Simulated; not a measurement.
# CdTe: stress in a strained cell, part 2 of 2

Aim: deform CdTe (equal xx and yy strain of +2 %) and compute stress, forces and field gradients with LAPW, PAW and all-electron datasets made for the crystal.

DFT PBE; a Materials Project cell. «Crystal datasets» are all-electron PAW datasets made for this crystal.

## 5. Datasets made for this crystal

File input.yaml:

```yaml
crystal:
  lattice:
    - [4.7259324973, 0.0, 0.0]
    - [-2.3629662486, 4.0927775992, 0.0]
    - [0.0, 0.0, 7.60243218]
  atoms:
    - { symbol: Cd, position: [0.3333333333, 0.6666666667, 0.00036456] }
    - { symbol: Cd, position: [0.6666666667, 0.3333333333, 0.50036456] }
    - { symbol: Te, position: [0.3333333333, 0.6666666667, 0.37463544] }
    - { symbol: Te, position: [0.6666666667, 0.3333333333, 0.87463544] }
kpoints:
  mp_grid: { grid: [8, 8, 4] }
scf:
  occupations: { method: fermi_dirac, width: 0.01 }
hamiltonian:
  xc: pbe
  pseudopotentials: { kind: all_electron, datasets: crystal }
output:
  forces: true
  stress: true
  eigenvalues: true
  efg: { contact_densities: true }
```

Launch:

```console
$ dft run input.yaml --threads 1 --pin off --max-ram 4096MiB --backend cpu --events-out ev --progress --plain --runs-dir out
```

Standard output:

```text
hamiltonian.pseudopotentials.datasets: crystal makes datasets for this crystal and solves the spheres of its atoms anew in each pass: cutoff 240.0 eV, the density's 960.0 eV; for an error of 0.50 meV an atom under PBE, 2.0 meV for the cell; an energy difference from a run of another recipe may be off by several times the error for the cell, under r2SCAN by more, where some 0.1 meV an atom stays at smaller errors; Cd in spheres of 1.376 Å, 12 of its electrons in bands, 8 on its site; Te in spheres of 1.376 Å, 6 of its electrons in bands, 10 on its site; only band paths and densities of states list, in semicore columns, the levels of the semicore shells that are solved separately: 4s of Cd, 4p of Cd, 4d of Te
Cd, Te: output.efg is read without spin–orbit coupling, which moves field gradients at and beside such atoms by some per cent and up to a factor of two; PAW files take it under magnetization.noncollinear and magnetization.spin_orbit
Engine: dft
Pseudopotentials: kind: all_electron
Pseudopotential: Cd, paw, valence charge 20, recommended cutoff 240 eV (normal), Koelling and Harmon's equation, gaussian nucleus
Pseudopotential: Te, paw, valence charge 16, recommended cutoff 240 eV (normal), Koelling and Harmon's equation, gaussian nucleus
Functional definition: PBE
  parameter kappa = 0.804
  parameter beta = 0.06672455060314922
  exchange = pbe_x(kappa = kappa, mu = beta*pi^2/3)
  correlation = pbe_c(beta = beta)
Crystal: 4 atoms, lattice volume = 147.048 Å³
Basis set: ecut = 240 eV, 1237 PW (Γ), exchange–correlation on 48×48×80 points (8 copies of the dense FFT grid, shifted against one another)
Bands: 22, of which v1, the nominal top of the filled ones, is band 18 counted from 1 (17 counted from 0)
Symmetry: 12 space group operations
Space group: P63mc (ITA 186), of the structure as read, at distance tolerance 5.3e-5 Å
k-points: 30 of 256 (time reversal used)
Non-local potential: Cd, projectors of the file, l = 0: 1, l = 1: 1, l = 2: 2
Non-local potential: Te, projectors of the file, l = 0: 1, l = 1: 1
PAW form: soft (Blöchl's): semilocal exchange-correlation on the pseudo side does not see the compensation charge
PAW one-centre angular grid: Cd, 590 points (default); XC on its mesh's 1869 points in the sphere
PAW one-centre angular grid: Te, 110 points (default); XC on its mesh's 1857 points in the sphere
Initial density: superposition of atomic densities (neutral atoms: chi_scale 0, normalization atom)
Initial wavefunctions: pseudopotential atomic-orbital guess
Functional: x = pbe(κ = 0.804, μ = 0.2195149727645171), c = pbe(β = 0.06672455060314922)
iter 1 solved again at ethr=4.24e-3 eV; its pass at ethr=1.00e-1 eV (dr2=1.53e0 eV) is discarded
SCF iter   1: F=—  HF=-674241.908256 eV  |F-HF|=—  |Δ(HF+E_count)|=         —  Δρ=2.21e-2  dr2=1.49e0  ethr=4.24e-3  ⟨swp⟩=4.5  Hψ=3545  notcnv=0
preconditioner: auto → Resta (q_TF=auto, 2.158 Å⁻¹)  ε∞=4.9  [insulator: Δε(μ)=0.952 eV  Ē_g=9.318 eV  σ=0.010 eV  W_gap=1.00  n_scr=22 (ndim 8)  ℏωp=18.4 eV  f_vac=0.036  D(μ)=0.00/eV (n_scr^D=0)  ε∞_Penn≈4.9]
SCF iter   2: F=—  HF=-674241.499486 eV  |F-HF|=—  |Δ(HF+E_count)|=   4.09e-1  Δρ=1.13e-2  dr2=2.98e-1  ethr=4.14e-3  ⟨swp⟩=2.6  Hψ=1353  notcnv=0
iter 3 solved again at ethr=5.38e-5 eV; its pass at ethr=8.27e-4 eV (dr2=1.94e-2 eV) is discarded
SCF iter   3: F=—  HF=-674241.443386 eV  |F-HF|=—  |Δ(HF+E_count)|=   5.61e-2  Δρ=3.47e-3  dr2=1.85e-2  ethr=5.38e-5  ⟨swp⟩=2.8  Hψ=3173  notcnv=0  defer=6
SCF iter   4: F=—  HF=-674241.443482 eV  |F-HF|=—  |Δ(HF+E_count)|=   9.56e-5  Δρ=1.63e-3  dr2=3.16e-3  ethr=5.13e-5  ⟨swp⟩=3.3  Hψ=1811  notcnv=0  defer=5
SCF iter   5: F=—  HF=-674241.447266 eV  |F-HF|=—  |Δ(HF+E_count)|=   3.78e-3  Δρ=4.55e-4  dr2=3.86e-4  ethr=8.79e-6  ⟨swp⟩=3.5  Hψ=1438  notcnv=0  defer=11
SCF iter   6: F=—  HF=-674241.447455 eV  |F-HF|=—  |Δ(HF+E_count)|=   1.89e-4  Δρ=2.11e-4  dr2=1.10e-4  ethr=1.07e-6  ⟨swp⟩=2.8  Hψ=1514  notcnv=0  defer=7
SCF iter   7: F=—  HF=-674241.447615 eV  |F-HF|=—  |Δ(HF+E_count)|=   1.60e-4  Δρ=6.17e-5  dr2=7.43e-6  ethr=3.06e-7  ⟨swp⟩=3.3  Hψ=1577  notcnv=0  defer=7
SCF iter   8: F=—  HF=-674241.447649 eV  |F-HF|=—  |Δ(HF+E_count)|=   3.41e-5  Δρ=1.66e-5  dr2=7.61e-7  ethr=2.06e-8  ⟨swp⟩=3.4  Hψ=1566  notcnv=0  defer=4
SCF iter   9: F=-674241.447651 eV  HF=-674241.447651 eV  |F-HF|=1.08e-7  |Δ(HF+E_count)|=   1.77e-6  Δρ=4.30e-6  dr2=3.79e-8  ethr=2.11e-9  ⟨swp⟩=3.3  Hψ=1557  notcnv=0  defer=3
SCF 1 converged in 9 iterations: F = -674241.447652 eV  dr2 = 3.79e-8
  Residual-converged pass: ⟨swp⟩=4.0  Hψ=1796  notcnv=0  max |occ|·‖R‖ = 6.7e-6 eV (tolerance 6.7e-6 eV)  dr2=3.86e-8  dr2_onsite=1.76e-8  max |Δocc| = 1.2e-17
SCF converged after 9 iterations
Free energy (F): -674241.447652 eV
Harris-Foulkes:  -674241.447651 eV  (|F-HF|=1.08e-7)
Internal energy: -674241.447652 eV  (E = F + TS)
E sigma→0 (E₀):  -674241.447652 eV
Past the cutoff: the bands carry plane waves up to 1.75 times it, of which those up to 1.5 times it add -0.000360 eV an atom, each by itself; the spheres take 0.000419 eV an atom off the energy for waves past 1.75 times it
By the cutoff:   a pressure is off by up to 0.006 GPa (1.2 times the spheres' own share and the shells' term, over an atom's volume, and 0.004 GPa: a bound that held against runs at twice the plane waves)
Past the cutoffs: a stress includes 0.0015 GPa for waves and charges beyond them, in addition to the slope of what the spheres take
In the spheres:  the bands' charges fall short by 3.2e-6 e at most (sound up to 1e-3), those of shells solved beside the bands by 3.6e-7 e (sound up to 5e-4)
Fermi energy:    7.978633 eV
--- Per-component energies (eV) ---
  The terms above E_closure are by the made datasets' own strengths, without shells solved beside the bands.
--- Forces (eV/Å), atoms counted from 1 ---
  atom   1  Cd     0.00000000    -0.00000000    -0.10923660
  atom   2  Cd    -0.00000000     0.00000000    -0.10923660
  atom   3  Te     0.00000000    -0.00000000     0.10922232
  atom   4  Te    -0.00000000     0.00000000     0.10922232
  max |Σ_I F_I| component: 2.86e-5 eV/Å
--- Stress (GPa, compression-positive) ---
       -0.824530      -0.000000       0.000000
       -0.000000      -0.824530       0.000000
        0.000000       0.000000       0.395792
  P = ⅓ Tr σ = -0.4178 GPa (-4.178 kbar)
  It holds what live shells' own plane waves past their cutoff add
--- PAW observables at the nuclei: V_zz in 10²¹ V/m², potentials from the cell's mean, atoms counted from 1 ---
  atom   1  Cd V_zz =    -1.115366   η = 0.0000   by run symmetry: allowed
            electrostatic potential = -7703.279759 V   contact ρ = 1035899.525176 e/Å³
  atom   2  Cd V_zz =    -1.115366   η = 0.0000   by run symmetry: allowed
            electrostatic potential = -7703.279759 V   contact ρ = 1035899.525176 e/Å³
  atom   3  Te V_zz =    +0.154983   η = 0.0000   by run symmetry: allowed
            electrostatic potential = -8645.430850 V   contact ρ = 1468560.289360 e/Å³
  atom   4  Te V_zz =    +0.154983   η = 0.0000   by run symmetry: allowed
            electrostatic potential = -8645.430850 V   contact ρ = 1468560.289360 e/Å³
--- Band table (eV; the first three rows and the last of 30) ---
  k-point 0: bands = ["-3.0892", "-2.7448", "-0.3782", "-0.3580", "-0.3580", "-0.3170", "-0.3170", "-0.1779", "-0.1779", "-0.1511", "-0.1511", "0.1493", "3.6555", "6.9478", "6.9478", "7.6604", "7.6791", "7.6791", "8.2705", "9.1933"]
  k-point 1: bands = ["-3.0365", "-2.7919", "-0.3532", "-0.3532", "-0.3395", "-0.3243", "-0.3243", "-0.1730", "-0.1730", "-0.1539", "-0.1539", "0.0145", "4.0907", "6.4924", "7.0437", "7.0437", "7.5588", "7.5588", "9.2406", "9.3192"]
  k-point 2: bands = ["-2.9115", "-2.9115", "-0.3399", "-0.3399", "-0.3399", "-0.3399", "-0.2062", "-0.2062", "-0.1625", "-0.1625", "-0.1625", "-0.1625", "5.1513", "5.1513", "7.2892", "7.2892", "7.2892", "7.2892", "9.5684", "9.5684"]
  k-point 29: bands = ["-2.6853", "-2.6853", "-0.2970", "-0.2970", "-0.2787", "-0.2787", "-0.1826", "-0.1826", "-0.1662", "-0.1662", "0.2337", "0.2337", "3.7774", "3.7774", "5.6453", "5.6453", "6.6985", "6.6985", "10.5419", "10.5419"]
```

It took 26 s on 1 thread of Arm Neoverse V1, shared host; peak memory 0.73 GiB.

Result: pressure -0.42 GPa; gap on the k mesh 0.59 eV; largest force 0.109 eV/Å; Vzz Cd1 -1.12 (η = 0.00), Te3 0.15 (η = 0.00) (10²¹ V/m²).

## 6. Stress and forces compared

Stress (GPa, compression positive):

```
          method     xx     yy    zz    yz    xz    xy
            LAPW  -0.82  -0.82  0.40  0.00  0.00  0.00
             PAW  -0.83  -0.83  0.39  0.00  0.00  0.00
crystal datasets  -0.82  -0.82  0.40  0.00  0.00  0.00
```

Forces (eV/Å):

```
atom  LAPW x  LAPW y  LAPW z  PAW x  PAW y   PAW z  crystal datasets x  crystal datasets y  crystal datasets z
 Cd1   0.000   0.000  -0.109  0.000  0.000  -0.109               0.000               0.000              -0.109
 Cd2   0.000   0.000  -0.109  0.000  0.000  -0.109               0.000               0.000              -0.109
 Te3   0.000   0.000   0.109  0.000  0.000   0.109               0.000               0.000               0.109
 Te4   0.000   0.000   0.109  0.000  0.000   0.109               0.000               0.000               0.109
```

| method | pressure (GPa) | gap on the k mesh (eV) | largest force (eV/Å) | Vzz Cd1 (10²¹ V/m²) | Vzz Te3 (10²¹ V/m²) | SCF cycles, all passes |
| --- | --- | --- | --- | --- | --- | --- |
| LAPW | -0.42 | 0.59 | 0.109 | – | – | 9 |
| PAW | -0.43 | 0.59 | 0.109 | -1.10 | 0.17 | 7 |
| crystal datasets | -0.42 | 0.59 | 0.109 | -1.12 | 0.15 | 9 |

## 7. What came out

What follows sums up all 2 parts.

```
                                 quantity                                              value
                                 pressure  LAPW -0.42, PAW -0.43, crystal datasets -0.42 GPa
largest shear or deviatoric stress (LAPW)                                           0.81 GPa
```

The largest part of the stress beyond the pressure is 0.81 GPa in size, in the zz component; the atoms are carried along and not relaxed. No run of the undeformed cell stands beside it, so the pressure holds what the given cell had before the change. PAW: stress within 0.01 GPa of LAPW, forces within 1 meV/Å. Crystal datasets: stress within 0.01 GPa of LAPW, forces within 1 meV/Å. Spin-orbit coupling is left out, though the cell holds Te; in elements this heavy it can shift bands and gaps by tenths of an eV.

These are semilocal Kohn-Sham gaps, which aren't the measured quantity. Such gaps usually fall short of the measured ones; spin-orbit coupling, left out here, narrows gaps with Te, so the two errors partly cancel.
